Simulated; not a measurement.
# LaPtGe (I4_1md): equation of state, part 4 of 4

How stiff is LaPtGe (I4_1md)? Energies and pressures are computed at volumes on both sides of the relaxed cell and fitted.

DFT PBE, scalar-relativistic, plane waves, PAW.

## (5) Scaling the volume by 1.040

Input file input.yaml:

```yaml
crystal:
  lattice:
    - [-2.1814383186, 2.1814383186, 7.6592512733]
    - [2.1814383186, -2.1814383186, 7.6592512733]
    - [2.1814383186, 2.1814383186, -7.6592512733]
  atoms:
    - { symbol: La, position: [0.4995342494, 0.9995342494, 0.5] }
    - { symbol: La, position: [0.7495342494, 0.7495342494, 0.0] }
    - { symbol: Ge, position: [0.9192258523, 0.4192258523, 0.5] }
    - { symbol: Ge, position: [0.1692258523, 0.1692258523, 0.0] }
    - { symbol: Pt, position: [0.0852388983, 0.5852388983, 0.5] }
    - { symbol: Pt, position: [0.3352388983, 0.3352388983, 0.0] }
basis:
  ecutwfc: 420
  ecutrho_ratio: 4
kpoints:
  mp_grid: { grid: [14, 14, 14] }
hamiltonian:
  xc: pbe
scf:
  occupations: { method: gaussian, width: 0.05 }
output:
  forces: true
  stress: true
  eigenvalues: true
relax:
  f_tol: 0.01
  max_steps: 40
  cell: { stress_tol: 0.1, fix: [volume] }
```

On the command line:

```
$ dft run input.yaml --threads 4 --pin off --max-ram 10240MiB --backend cpu --events-out ev --progress --plain --runs-dir out
```

Output:

```text
Warning: RAYON_NUM_THREADS=4 ignored (pool sized by the plan → 4); use --threads N
basis.fft_grid_basis auto: the FFT boxes are laid along the combinations [[1, 0, 1], [0, 1, 1], [0, 0, 1]] of the cell's own vectors, 4.363, 4.363 and 8.257 Å long. The dense box has 30×30×60 points. Along the cell's own vectors, as sized, it would have 60×60×60, 4.00 times as many. Of the 8 symmetry operations that the crystal satisfies within crystal.symmetry.tolerance (time reversal apart; of a slab, those that keep its plane) the dense box along the cell's own vectors carries 8, and the one as laid loses 7 of those. basis.fft_grid_basis: typed keeps the cell's own vectors: state it where this run's energies or levels are differenced outside the engine with another run's, or held beside a run that keeps those vectors.
Engine: dft, aarch64-unknown-linux-gnu
Pseudopotentials: kind: paw
Pseudopotential: La, paw, valence charge 11, recommended cutoff 420 eV (normal), La.paw
Pseudopotential: Ge, paw, valence charge 14, recommended cutoff 420 eV (normal), Ge.paw
Pseudopotential: Pt, paw, valence charge 18, recommended cutoff 420 eV (normal), Pt.paw
Functional definition: PBE
  parameter kappa = 0.804
  parameter beta = 0.06672455060314922
  exchange = pbe_x(kappa = kappa, mu = beta*pi^2/3)
  correlation = pbe_c(beta = beta)
Crystal: 6 atoms, lattice volume = 145.791 Å³
Basis set: ecut = 420 eV, 2889 PW (Γ), FFT grids on a1+a3, a2+a3, a3, exchange–correlation on 60×60×120 points (8 copies of the dense FFT grid, shifted against one another)
Bands: 52, of which v1, the nominal top of the filled ones, is band 43 counted from 1 (42 counted from 0)
Symmetry: 8 space group operations
Space group: I41md (ITA 109), of the structure as read, at distance tolerance 5.3e-5 Å
k-points: 244 of 2744 (time reversal used)
Non-local potential: La, projectors of the file, l = 0: 3, l = 1: 2, l = 2: 2, l = 3: 3
Non-local potential: Ge, projectors of the file, l = 0: 2, l = 1: 2, l = 2: 3, l = 3: 1
Non-local potential: Pt, projectors of the file, l = 0: 3, l = 1: 2, l = 2: 2, l = 3: 1
PAW form: soft (Blöchl's): semilocal exchange-correlation on the pseudo side does not see the compensation charge
PAW one-centre angular grid: La, 590 points (default); XC on 64 Gauss nodes
PAW one-centre angular grid: Ge, 590 points (default); XC on 64 Gauss nodes
PAW one-centre angular grid: Pt, 590 points (default); XC on 64 Gauss nodes
Initial density: superposition of atomic densities (neutral atoms: chi_scale 0, normalization atom), corrected by the library's trained network
Initial wavefunctions: pseudopotential atomic-orbital guess
Functional: x = pbe(κ = 0.804, μ = 0.2195149727645171), c = pbe(β = 0.06672455060314922)
SCF iter   1: F=—  HF=-46142.679822 eV  |F-HF|=—  |Δ(HF+E_count)|=         —  Δρ=3.54e-3  dr2=2.60e-2  ethr=1.77e-3  ⟨swp⟩=6.3  Hψ=45507  notcnv=0
preconditioner: auto → Kerker (q_TF=auto, 2.499 Å⁻¹)  [metal: Δε(μ)=0.010 eV  Ē_g=13.563 eV  σ=0.050 eV  W_gap=0.11  n_scr=34 (ndim 8)  ℏωp=25.0 eV  f_vac=0.000  D(μ)=4.61/eV (n_scr^D=32)]
SCF iter   2: F=—  HF=-46142.679897 eV  |F-HF|=—  |Δ(HF+E_count)|=   7.47e-5  Δρ=1.83e-3  dr2=6.55e-3  ethr=3.03e-5  ⟨swp⟩=2.6  Hψ=26082  notcnv=0  defer=105
SCF iter   3: F=—  HF=-46142.679442 eV  |F-HF|=—  |Δ(HF+E_count)|=   4.55e-4  Δρ=9.70e-4  dr2=2.68e-3  ethr=7.62e-6  ⟨swp⟩=1.5  Hψ=12239  notcnv=0  defer=105
SCF iter   4: F=—  HF=-46142.679008 eV  |F-HF|=—  |Δ(HF+E_count)|=   4.34e-4  Δρ=2.84e-4  dr2=1.69e-4  ethr=3.12e-6  ⟨swp⟩=2.0  Hψ=19762  notcnv=0  defer=105
SCF iter   5: F=—  HF=-46142.678990 eV  |F-HF|=—  |Δ(HF+E_count)|=   1.75e-5  Δρ=8.92e-5  dr2=1.97e-5  ethr=1.97e-7  ⟨swp⟩=2.4  Hψ=21553  notcnv=0  defer=105
SCF iter   6: F=—  HF=-46142.679011 eV  |F-HF|=—  |Δ(HF+E_count)|=   2.08e-5  Δρ=4.30e-5  dr2=3.09e-6  ethr=2.29e-8  ⟨swp⟩=2.0  Hψ=20601  notcnv=0  defer=353
SCF iter   7: F=—  HF=-46142.679009 eV  |F-HF|=—  |Δ(HF+E_count)|=   2.09e-6  Δρ=1.36e-5  dr2=1.87e-7  ethr=3.59e-9  ⟨swp⟩=2.3  Hψ=21620  notcnv=0  defer=473
SCF iter   8: F=-46142.679009 eV  HF=-46142.679009 eV  |F-HF|=7.31e-9  |Δ(HF+E_count)|=   7.69e-8  Δρ=3.57e-6  dr2=1.99e-8  ethr=1.16e-10  ⟨swp⟩=12.3  Hψ=60321  notcnv=0
SCF 1 converged in 8 iterations: F = -46142.679009 eV  dr2 = 1.99e-8
relax step   1: F+E_penalty+E_count = -46142.67900917 eV  Δ(F+E_penalty+E_count) = +0.000e0 eV  max|allowed force component| = 1.272e-2 eV/Å  Δτ_max = 0.0000 Å  P = -3.610 GPa  Ω = 145.791 Å³  fix = [volume]  reactions: volume -3.610 GPa  (8 SCF iters, dr2 threshold 1.00e-7 eV, accepted)
Initial density: handed on by an earlier stage of this run
Initial wavefunctions: those handed on with the density
iter 1 solved again at ethr=2.73e-7 eV; its pass at ethr=3.10e-3 eV (dr2=2.35e-4 eV) is discarded
SCF iter   1: F=—  HF=-46142.679578 eV  |F-HF|=—  |Δ(HF+E_count)|=         —  Δρ=3.78e-4  dr2=1.63e-4  ethr=2.73e-7  ⟨swp⟩=3.0  Hψ=73839  notcnv=0
preconditioner: auto → Kerker (q_TF=auto, 2.499 Å⁻¹)  [metal: Δε(μ)=0.003 eV  Ē_g=13.535 eV  σ=0.050 eV  W_gap=0.03  n_scr=34 (ndim 8)  ℏωp=25.0 eV  f_vac=0.000  D(μ)=4.80/eV (n_scr^D=32)]
SCF iter   2: F=—  HF=-46142.679557 eV  |F-HF|=—  |Δ(HF+E_count)|=   2.10e-5  Δρ=2.27e-4  dr2=7.12e-5  ethr=1.89e-7  ⟨swp⟩=1.0  Hψ=12688  notcnv=0
SCF iter   3: F=—  HF=-46142.679544 eV  |F-HF|=—  |Δ(HF+E_count)|=   1.23e-5  Δρ=4.26e-5  dr2=5.02e-6  ethr=8.28e-8  ⟨swp⟩=2.1  Hψ=18799  notcnv=0
SCF iter   4: F=—  HF=-46142.679544 eV  |F-HF|=—  |Δ(HF+E_count)|=   6.38e-7  Δρ=2.09e-5  dr2=1.03e-6  ethr=5.84e-9  ⟨swp⟩=2.0  Hψ=18778  notcnv=0
SCF iter   5: F=-46142.679544 eV  HF=-46142.679544 eV  |F-HF|=1.54e-8  |Δ(HF+E_count)|=   1.09e-7  Δρ=5.31e-6  dr2=5.48e-8  ethr=1.08e-10  ⟨swp⟩=7.1  Hψ=64837  notcnv=0
the search or the solves at the SCF's close seem to have found levels that the self-consistency loop had missed (the run counts 1). By its estimate they hold under 1e-12 electrons; where the run keeps them, the occupations were computed again with them
SCF 2 converged in 5 iterations: F = -46142.679544 eV  dr2 = 5.48e-8
relax step   2: F+E_penalty+E_count = -46142.67954373 eV  Δ(F+E_penalty+E_count) = -5.346e-4 eV  max|allowed force component| = 1.384e-2 eV/Å  Δτ_max = 0.0032 Å  P = -3.574 GPa  Ω = 145.791 Å³  energy of the carried Pulay correction = -1.263e-17 eV  fix = [volume]  reactions: volume -3.574 GPa  (5 SCF iters, dr2 threshold 9.30e-8 eV, accepted)
Basis set: ecut = 420 eV, 2905 PW (Γ), FFT grids on a1+a3, a2+a3, a3, exchange–correlation on 60×60×120 points (8 copies of the dense FFT grid, shifted against one another)
iter 1 solved again at ethr=2.77e-7 eV; its pass at ethr=3.10e-3 eV (dr2=2.38e-4 eV) is discarded
SCF iter   1: F=—  HF=-46142.679739 eV  |F-HF|=—  |Δ(HF+E_count)|=         —  Δρ=4.47e-4  dr2=2.59e-4  ethr=2.77e-7  ⟨swp⟩=2.6  Hψ=63844  notcnv=0
preconditioner: auto → Kerker (q_TF=auto, 2.499 Å⁻¹)  [metal: Δε(μ)=0.003 eV  Ē_g=13.536 eV  σ=0.050 eV  W_gap=0.03  n_scr=34 (ndim 8)  ℏωp=25.0 eV  f_vac=0.000  D(μ)=4.74/eV (n_scr^D=32)]
SCF iter   2: F=—  HF=-46142.679699 eV  |F-HF|=—  |Δ(HF+E_count)|=   3.95e-5  Δρ=2.63e-4  dr2=1.08e-4  ethr=2.77e-7  ⟨swp⟩=1.0  Hψ=12688  notcnv=0
SCF iter   3: F=—  HF=-46142.679668 eV  |F-HF|=—  |Δ(HF+E_count)|=   3.11e-5  Δρ=5.98e-5  dr2=1.07e-5  ethr=1.26e-7  ⟨swp⟩=2.0  Hψ=18478  notcnv=0
SCF iter   4: F=—  HF=-46142.679671 eV  |F-HF|=—  |Δ(HF+E_count)|=   3.04e-6  Δρ=2.73e-5  dr2=1.69e-6  ethr=1.24e-8  ⟨swp⟩=2.0  Hψ=22961  notcnv=0
SCF iter   5: F=—  HF=-46142.679671 eV  |F-HF|=—  |Δ(HF+E_count)|=   1.23e-7  Δρ=6.36e-6  dr2=5.30e-8  ethr=1.96e-9  ⟨swp⟩=2.0  Hψ=17868  notcnv=0
SCF iter   6: F=—  HF=-46142.679671 eV  |F-HF|=—  |Δ(HF+E_count)|=   2.50e-8  Δρ=2.97e-6  dr2=1.14e-8  ethr=1.39e-11  ⟨swp⟩=8.2  Hψ=64602  notcnv=0
SCF iter   7: F=-46142.679671 eV  HF=-46142.679671 eV  |F-HF|=1.53e-10  |Δ(HF+E_count)|=   1.01e-8  Δρ=9.91e-7  dr2=2.02e-9  ethr=1.32e-11  ⟨swp⟩=4.3  Hψ=42963  notcnv=0
SCF 3 converged in 7 iterations: F = -46142.679671 eV  dr2 = 2.02e-9
relax step   3: F+E_penalty+E_count = -46142.67967096 eV  Δ(F+E_penalty+E_count) = -1.272e-4 eV  max|allowed force component| = 2.207e-3 eV/Å  Δτ_max = 0.0055 Å  P = -3.553 GPa  Ω = 145.791 Å³  energy of the carried Pulay correction = +8.418e-18 eV  fix = [volume]  reactions: volume -3.553 GPa  (7 SCF iters, dr2 threshold 1.20e-8 eV, accepted)
Initial wavefunctions: pseudopotential atomic-orbital guess (no wavefunctions were taken with the density)
iter 1 solved again at ethr=4.46e-7 eV; its pass at ethr=3.10e-3 eV (dr2=3.83e-4 eV) is discarded
SCF iter   1: F=—  HF=-46142.679309 eV  |F-HF|=—  |Δ(HF+E_count)|=         —  Δρ=1.77e-4  dr2=9.57e-7  ethr=4.46e-7  ⟨swp⟩=4.0  Hψ=83416  notcnv=0
preconditioner: auto → Kerker (q_TF=auto, 2.499 Å⁻¹)  [metal: Δε(μ)=0.003 eV  Ē_g=13.537 eV  σ=0.050 eV  W_gap=0.03  n_scr=34 (ndim 8)  ℏωp=25.0 eV  f_vac=0.000  D(μ)=4.75/eV (n_scr^D=32)]
SCF iter   2: F=—  HF=-46142.679577 eV  |F-HF|=—  |Δ(HF+E_count)|=   2.68e-4  Δρ=8.98e-5  dr2=2.46e-7  ethr=1.11e-9  ⟨swp⟩=2.2  Hψ=22529  notcnv=0
SCF iter   3: F=—  HF=-46142.679666 eV  |F-HF|=—  |Δ(HF+E_count)|=   8.89e-5  Δρ=2.75e-6  dr2=1.16e-8  ethr=2.86e-10  ⟨swp⟩=1.4  Hψ=13558  notcnv=0
SCF iter   4: F=—  HF=-46142.679666 eV  |F-HF|=—  |Δ(HF+E_count)|=   2.76e-8  Δρ=4.80e-7  dr2=5.45e-10  ethr=1.35e-11  ⟨swp⟩=2.0  Hψ=22502  notcnv=0
SCF iter   5: F=-46142.679666 eV  HF=-46142.679666 eV  |F-HF|=8.73e-11  |Δ(HF+E_count)|=  1.53e-10  Δρ=2.12e-7  dr2=1.50e-10  ethr=1.00e-12  ⟨swp⟩=8.4  Hψ=58417  notcnv=0
SCF 4 converged in 5 iterations: F = -46142.679666 eV  dr2 = 1.50e-10
relax step   4: F+E_penalty+E_count = -46142.67966582 eV  Δ(F+E_penalty+E_count) = +5.136e-6 eV  max|allowed force component| = 2.220e-3 eV/Å  Δτ_max = 0.0000 Å  P = -3.553 GPa  Ω = 145.791 Å³  fix = [volume]  reactions: volume -3.553 GPa  stress off target by 9.20e-4 GPa on what of the cell is left free  SCF on the basis re-selected at this cell (its energy is not comparable with the rows above)  (5 SCF iters)
basis re-selected at this cell: Δ(F+E_penalty+E_count) = +5.136e-6 eV, ΔP = +0.000 GPa vs the last step (what re-selecting the basis moved, of the pressure what is left beyond the Pulay correction that the steps carried, after the strain that the cell walked since its last selection, with what the two solves' SCF thresholds leave and, on support functions, any second-order correction that the steps lacked; it is no measure of the basis error at this ecutwfc). This SCF's stress stands 9.20e-4 GPa from its target on what of the cell is left free (relax.cell.stress_tol is 1.00e-1 GPa) and its largest allowed force component is 2.22e-3 eV/Å (relax.f_tol is 1.00e-2 eV/Å): within both
SCF converged after 5 iterations
Free energy (F): -46142.679666 eV
Harris-Foulkes:  -46142.679666 eV  (|F-HF|=8.73e-11)
Internal energy: -46142.673731 eV  (E = F + TS)
E sigma→0 (E₀):  -46142.676698 eV
Entropy (-TS):   -0.005935 eV (-0.989 meV/atom)
Fermi energy:    12.992282 eV
--- Per-component energies (eV) ---
  E_band       = -833.943779
  E_kinetic    = 1878.964907
  E_local      = -10403.592459  (includes V_loc(G=0)·N_el)
  E_nonlocal   = 1427.141844
  E_hartree    = 4313.541926
  E_xc         = -952.985850
  E_vxc        = -1029.379908  (∫ρ·V_xc dr)
  E_paw        = -33782.488704  (= ΣΔE_a)
  E_vpaw       = -1334.163746  (= ΣTr[D̂ρ^β])
  E_aug_tail   = 0.000964  (compensation charges beyond the density's cutoff)
  E_ewald      = -8623.256359
  E_smearing   = -0.005935  (= −TS)
  E_closure    = -0.000000  (closes the sum)
  Σ components = -46142.679666   (vs F -46142.679666, Δ=0.00e0)
--- Forces (eV/Å), atoms counted from 1 ---
  atom   1  La    -0.00000000     0.00000000     0.00221950
  atom   2  La    -0.00000000     0.00000000     0.00221950
  atom   3  Ge     0.00000000     0.00000000    -0.00214764
  atom   4  Ge    -0.00000000     0.00000000    -0.00214764
  atom   5  Pt     0.00000000     0.00000000    -0.00007284
  atom   6  Pt     0.00000000     0.00000000    -0.00007284
  max |Σ_I F_I| component: 1.95e-6 eV/Å
--- Stress (GPa, compression-positive) ---
       -3.553470       0.000000       0.000000
        0.000000      -3.553470       0.000000
        0.000000       0.000000      -3.552090
  P = ⅓ Tr σ = -3.5530 GPa (-35.530 kbar)
--- Band table (eV; the first three rows and the last of 244) ---
  k-point 0: bands = ["-85.2726", "-85.2726", "-39.5511", "-39.5501", "-39.5459", "-39.5459", "-39.4023", "-39.4023", "-19.7750", "-19.7545", "-11.0302", "-11.0283", "-11.0170", "-11.0165", "-11.0141", "-11.0141", "-11.0061", "-11.0027", "-11.0027", "-11.0002", "-3.7044", "-3.3987", "-3.3987", "-3.3722", "-3.3663", "-3.3663", "3.2755", "4.5903", "7.9998", "8.4529", "9.0259", "9.0259", "9.4228", "9.5804", "9.8644", "9.8644", "9.9013", "10.0754", "10.3047", "12.6565", "12.6565", "13.2949", "13.3364", "13.3364", "13.4413", "13.7704", "14.7652", "14.7652", "14.7998", "14.8619", "14.8950", "14.9676"]
  k-point 1: bands = ["-85.2726", "-85.2726", "-39.5511", "-39.5501", "-39.5459", "-39.5459", "-39.4023", "-39.4023", "-19.7736", "-19.7538", "-11.0300", "-11.0282", "-11.0171", "-11.0166", "-11.0141", "-11.0140", "-11.0060", "-11.0029", "-11.0029", "-11.0001", "-3.6950", "-3.4156", "-3.4092", "-3.3854", "-3.3771", "-3.3655", "3.3584", "4.5977", "8.0535", "8.4852", "8.9567", "9.0472", "9.4468", "9.5780", "9.7565", "9.8815", "10.0411", "10.0576", "10.2896", "12.3298", "12.5879", "13.0523", "13.1026", "13.4282", "13.8030", "13.9188", "14.7284", "14.7461", "14.8202", "14.8573", "14.8991", "14.9654"]
  k-point 2: bands = ["-85.2726", "-85.2726", "-39.5510", "-39.5501", "-39.5460", "-39.5460", "-39.4024", "-39.4024", "-19.7696", "-19.7517", "-11.0295", "-11.0277", "-11.0174", "-11.0169", "-11.0143", "-11.0138", "-11.0059", "-11.0036", "-11.0035", "-11.0002", "-3.6691", "-3.4557", "-3.4375", "-3.4246", "-3.4058", "-3.3637", "3.5781", "4.6168", "8.1666", "8.5775", "8.8165", "9.1352", "9.4918", "9.5149", "9.7802", "9.8999", "10.0287", "10.0802", "10.3310", "11.8783", "12.1506", "12.6575", "12.9876", "13.4943", "14.1600", "14.2652", "14.6187", "14.7216", "14.8069", "14.8354", "14.9056", "14.9630"]
  k-point 243: bands = ["-85.2726", "-85.2726", "-39.5506", "-39.5506", "-39.5459", "-39.5459", "-39.4023", "-39.4023", "-19.7648", "-19.7648", "-11.0295", "-11.0295", "-11.0167", "-11.0167", "-11.0140", "-11.0140", "-11.0030", "-11.0030", "-11.0027", "-11.0027", "-3.5448", "-3.5448", "-3.4108", "-3.4108", "-3.3538", "-3.3538", "3.8664", "3.8664", "8.2629", "8.2629", "8.9316", "8.9316", "9.5687", "9.5687", "9.9861", "9.9861", "9.9951", "9.9951", "11.3324", "11.3324", "12.6310", "12.6310", "13.3751", "13.3751", "13.7886", "13.7886", "14.7877", "14.7877", "14.8817", "14.8817", "14.8917", "14.8917"]
--- Relaxed structure (3 steps of the walk, 3 accepted, 1 SCFs on fresh bases) ---
  F+E_penalty+E_count = -46142.67966582 eV   max|allowed force component| = 2.220e-3 eV/Å   (the final SCF, on the basis selected at the relaxed cell)
  cell:  # Å, volume = 145.7915 Å³
    - [-2.1855721519751383, 2.1855721519751383, 7.6303049624773545]
    - [2.1855721519751383, -2.1855721519751383, 7.6303049624773545]
    - [2.1855721519751383, 2.1855721519751383, -7.6303049624773545]
  atoms:
    - { symbol: La, position: [0.49900666377021125, 0.9990066637702113, 0.5] }
    - { symbol: La, position: [0.7490066637702112, 0.7490066637702112, 7.71322003880618e-34] }
    - { symbol: Ge, position: [0.9192578878361317, 0.4192578878361317, 0.5] }
    - { symbol: Ge, position: [0.16925788783613188, 0.16925788783613188, 8.908384437345117e-34] }
    - { symbol: Pt, position: [0.0857344483936568, 0.5857344483936568, 0.5] }
    - { symbol: Pt, position: [0.3357344483936568, 0.3357344483936568, -1.8845853476708795e-34] }
```

It took 3.9 min on 4 threads of Arm Neoverse V1, shared host; peak memory 1.5 GiB.

How the relaxation went:

```tsv
step	energy from step 1 (meV/atom)	largest force component (eV/Å)	pressure (GPa)	volume (Å³/atom)
1	0.0	0.013	-3.61	24.299
2	-0.1	0.014	-3.57	24.299
3	-0.1	0.002	-3.55	24.299
4	-0.1	0.002	-3.55	24.299
```

Step 1 is the start. Step 4 repeats the geometry before it on a plane-wave basis chosen anew for the final cell, which leaves the energy as it was. The run keeps the 8 symmetry operations that it found, so it can't reach a distortion that breaks them.

This gives: volume 24.299 Å³/atom, pressure -3.55 GPa, no gap.

## (6) Energy and pressure against volume

Energies have the smearing extrapolated to zero and count from the lowest point.

```tsv
volume (Å³/atom)	energy (meV/atom)	pressure (GPa)	gap (eV)
22.429	12.18	4.37	metal
22.897	2.88	2.05	metal
23.364	0.00	-0.03	metal
23.831	2.87	-1.90	metal
24.299	10.85	-3.55	metal
```

volume (Å³/atom), energy (meV/atom) and a bar:
```
    22.43       12.2 ##############################
    22.90        2.9 #######
    23.36        0.0 
    23.83        2.9 #######
    24.30       10.8 ###########################
```

## (7) Results

This closing draws on all 4 parts.

```
          quantity           value
                V0  23.356 Å³/atom
                B0          98 GPa
               B0′             4.7
scatter of the fit  0.003 meV/atom
```

What this shows: A third-order Birch–Murnaghan fit puts the minimum at 23.36 Å³/atom with a bulk modulus of 98 GPa. One per cent of compression takes about 0.98 GPa. These are values at 0 K without zero-point motion. Spin–orbit coupling is left out, though the cell holds Pt; in elements this heavy it can shift levels and gaps by tenths of an eV.
